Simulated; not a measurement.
# C₃H₁₂BNSi: Born-Oppenheimer dynamics

Aim: follow C₃H₁₂BNSi for 50 steps with a Langevin thermostat (1500 K) and see how far bonds stretch and how energy moves between motion and potential.

Program: an electronic-structure code, Gaussian basis. Level of theory: r2SCAN/def2-SVP with D4 dispersion. These are calculated values, not measurements.

1 further run of the same task is left out (it didn't finish). Runs told in other sessions of the task aren't counted.

### Step 1. Structure used throughout

An earlier PBE0-D4 in a triple-zeta def2 set relaxation fixed the geometry.

18 atoms, charge 0, spin multiplicity 1.

Atoms are counted from 1 here; the program's logs count them from 0.

Bond lengths: B1–N2 1.395 Å, B1–H7 1.200 Å, B1–H8 1.198 Å, N2–Si3 1.760 Å, N2–H9 1.012 Å, Si3–C4 1.862 Å, Si3–C5 1.870 Å, Si3–C6 1.870 Å, C4–H10 1.092 Å, C4–H11 1.092 Å, C4–H12 1.094 Å, C5–H13 1.093 Å, C5–H14 1.093 Å, C5–H15 1.094 Å, C6–H16 1.094 Å, C6–H17 1.093 Å, C6–H18 1.094 Å. Angles: N2–B1–H7 119.7°, N2–B1–H8 119.7°, H7–B1–H8 120.6°, B1–N2–Si3 129.6°, B1–N2–H9 115.4°, Si3–N2–H9 115.0°, N2–Si3–C4 109.1°, N2–Si3–C5 108.3°, N2–Si3–C6 108.3°, C4–Si3–C5 110.8°, C4–Si3–C6 110.8°, C5–Si3–C6 109.4°, Si3–C4–H10 111.6°, Si3–C4–H11 111.6°, Si3–C4–H12 109.5°, H10–C4–H11 107.9°, H10–C4–H12 108.0°, H11–C4–H12 108.0° and more.

### Step 2. Dynamics

in.yaml

```yaml
crystal:
  periodic: [false, false, false]
  atoms:
    - {symbol: B, position_ang: [2.089523, -0.574155, 1.387031]}
    - {symbol: N, position_ang: [0.898987, 0.134841, 1.228174]}
    - {symbol: Si, position_ang: [-0.253562, 0.107232, -0.101778]}
    - {symbol: C, position_ang: [0.344028, -1.085397, -1.401043]}
    - {symbol: C, position_ang: [-0.387987, 1.837314, -0.798639]}
    - {symbol: C, position_ang: [-1.915760, -0.421843, 0.571992]}
    - {symbol: H, position_ang: [2.747000, -0.417001, 2.378235]}
    - {symbol: H, position_ang: [2.446695, -1.334675, 0.532565]}
    - {symbol: H, position_ang: [0.659658, 0.758678, 1.988205]}
    - {symbol: H, position_ang: [0.435509, -2.099132, -1.005495]}
    - {symbol: H, position_ang: [1.317225, -0.791875, -1.800130]}
    - {symbol: H, position_ang: [-0.368426, -1.109104, -2.230589]}
    - {symbol: H, position_ang: [0.572430, 2.174072, -1.196726]}
    - {symbol: H, position_ang: [-1.122842, 1.878203, -1.607359]}
    - {symbol: H, position_ang: [-0.701740, 2.551661, -0.032164]}
    - {symbol: H, position_ang: [-2.256048, 0.250605, 1.364587]}
    - {symbol: H, position_ang: [-1.865455, -1.431059, 0.988228]}
    - {symbol: H, position_ang: [-2.676736, -0.416962, -0.213293]}
basis:
  gaussian: {orbitals: def2-SVP}
hamiltonian: {xc: {name: r2SCAN}, dispersion: d4}
md: {timestep: 1 fs, n_steps: 50, ensemble: nvt_langevin, temperature: 1500, initial_velocities: maxwell_boltzmann, friction: 0.01, seed: 341}
```

Started as:

```
> dft run in.yaml --threads 4 --pin off --events-out ev --progress --plain --max-ram 11315MiB
```

Log (excerpt; [...] marks lines left out):

```text
Functional definition: r2SCAN
  name "r2SCAN"
  cite "Furness, Kaplan, Ning, Perdew & Sun, J. Phys. Chem. Lett. 11, 8208 (2020) doi:10.1021/acs.jpclett.0c02405"
  cite "Furness, Kaplan, Ning, Perdew & Sun, J. Phys. Chem. Lett. 11, 9248 (2020) doi:10.1021/acs.jpclett.0c03077"
  parent r2scan
[...]
1692 factors; their error is unknown
[...]
mean field -13342.61871039 eV, -490.3321936549 hartree, gradient 1.7e-5 eV, S^2 0.000000; 0 other end points of the search recorded, 0 dependent functions left out
[...]
reference -13342.61872322 eV, -490.3321941265 hartree; 28, 28 occupied and 120, 120 virtual orbitals, 1692 factors
md step     0: t =     0.00 fs  T =  1416.7 K  F+E_penalty+E_count = -13342.72909335 eV  E_kin = 3.296130 eV  (29 SCF iters)
[...]
md step    12: t =    12.00 fs  T =   930.0 K  F+E_penalty+E_count = -13341.49745587 eV  E_kin = 2.163745 eV  (31 SCF iters, 3 dispersion substeps)
[...]
md step    24: t =    24.00 fs  T =   934.6 K  F+E_penalty+E_count = -13341.15730253 eV  E_kin = 2.174541 eV  (30 SCF iters, 3 dispersion substeps)
[...]
md step    36: t =    36.00 fs  T =   857.9 K  F+E_penalty+E_count = -13340.69900847 eV  E_kin = 1.996156 eV  (30 SCF iters, 3 dispersion substeps)
[...]
md step    48: t =    48.00 fs  T =   783.9 K  F+E_penalty+E_count = -13340.46360254 eV  E_kin = 1.823845 eV  (31 SCF iters, 3 dispersion substeps)
[...]
Atom 2 at    -0.189041     0.239185    -0.130230 Å, force     1.266185     0.478703    -0.864136 eV/Å
Atom 3 at     0.419437    -0.657387    -1.658087 Å, force    -2.208041    -3.973951    -0.822748 eV/Å
Atom 4 at    -0.080160     1.962909    -0.893299 Å, force    -4.185697     1.815220     3.079538 eV/Å
Atom 5 at    -1.672028    -0.319711     0.847428 Å, force    -1.052320    -0.073908    -1.817387 eV/Å
Atom 6 at     2.719327    -1.094365     2.313838 Å, force    -1.338864    -0.222043    -0.944319 eV/Å
Atom 7 at     1.962385    -2.234261     0.599883 Å, force    -0.362909     1.582999     0.665178 eV/Å
Atom 8 at     0.898906     0.476245     2.008890 Å, force     0.319615     0.130838    -0.757201 eV/Å
Atom 9 at     0.638271    -1.778806    -1.192393 Å, force    -0.237916     2.384945    -1.725689 eV/Å
Atom 10 at     1.327677    -0.231165    -2.144623 Å, force    -0.402403    -0.225906     0.394904 eV/Å
Atom 11 at    -0.483024    -0.802633    -2.556679 Å, force     2.511245     0.416240     2.534497 eV/Å
Atom 12 at     0.666905     2.630127    -0.513275 Å, force     1.140427     0.389809    -0.005734 eV/Å
Atom 13 at    -0.187766     1.924958    -1.933969 Å, force     0.535160    -0.182247    -2.078915 eV/Å
Atom 14 at    -1.079558     2.624069    -0.649095 Å, force     1.907149    -1.414732    -0.196312 eV/Å
Atom 15 at    -2.339652     0.569461     0.783375 Å, force    -0.172827    -0.450885     0.562216 eV/Å
Atom 16 at    -1.296805    -0.531767     1.904748 Å, force    -1.054461    -0.316598    -1.402969 eV/Å
Atom 17 at    -2.176220    -1.116579     0.131072 Å, force     0.719997     0.880924     2.149720 eV/Å
Dipole moment:    -0.442063     0.329514    -0.051781 e Å
```

Run time: 2.3 min. Hardware: 4 threads of Arm Neoverse V2, shared host; peak memory 0.25 GiB.

### Step 3. The trajectory

One row in 4; energies are counted from the first frame:

```
time (fs)  T (K)  potential (meV)  C4–H12 (Å)
      0.0   1417              0.0       1.094
      4.0    817           1268.5       1.240
      8.0    539           1956.2       1.005
     12.0    930           1231.6       1.191
     16.0    753           1744.7       1.293
     20.0    783           2023.9       0.985
     24.0    935           1571.8       1.196
     28.0    799           1906.5       1.245
     32.0    915           1982.9       0.977
     36.0    858           2030.1       1.233
     40.0    815           2123.7       1.201
     44.0    686           2621.6       0.971
     48.0    784           2265.5       1.262
```

Positions (Å) and forces (eV/Å) at 50.0 fs:

```xyz
18

B     1.856   -1.162    1.335    1.774   -0.706    0.305
N     1.021   -0.043    1.121    0.842   -0.514    0.924
Si   -0.189    0.239   -0.130    1.266    0.479   -0.864
C     0.419   -0.657   -1.658   -2.208   -3.974   -0.823
C    -0.080    1.963   -0.893   -4.186    1.815    3.080
C    -1.672   -0.320    0.847   -1.052   -0.074   -1.817
H     2.719   -1.094    2.314   -1.339   -0.222   -0.944
H     1.962   -2.234    0.600   -0.363    1.583    0.665
H     0.899    0.476    2.009    0.320    0.131   -0.757
H     0.638   -1.779   -1.192   -0.238    2.385   -1.726
H     1.328   -0.231   -2.145   -0.402   -0.226    0.395
H    -0.483   -0.803   -2.557    2.511    0.416    2.534
H     0.667    2.630   -0.513    1.140    0.390   -0.006
H    -0.188    1.925   -1.934    0.535   -0.182   -2.079
H    -1.080    2.624   -0.649    1.907   -1.415   -0.196
H    -2.340    0.569    0.783   -0.173   -0.451    0.562
H    -1.297   -0.532    1.905   -1.054   -0.317   -1.403
H    -2.176   -1.117    0.131    0.720    0.881    2.150
```

### Step 4. Summary of results

| quantity | value |
| --- | --- |
| length | 50 steps of 1.0 fs |
| temperature, first and last frame | 1417, 716 K |
| temperature, second half | mean 841 K, from 686 to 1013 K |
| swing of the potential | 2622 meV |
| range of C4–H12 | 0.971 to 1.313 Å |

What this shows: From 1417 K at the start the temperature swings between 539 and 1417 K: with 18 atoms it has no steady value yet; energy flows between kinetic and potential parts, and any thermostat adds or takes heat. C4–H12 swings most, by 0.34 Å; no bond breaks. A run of 50 fs gives no averages.
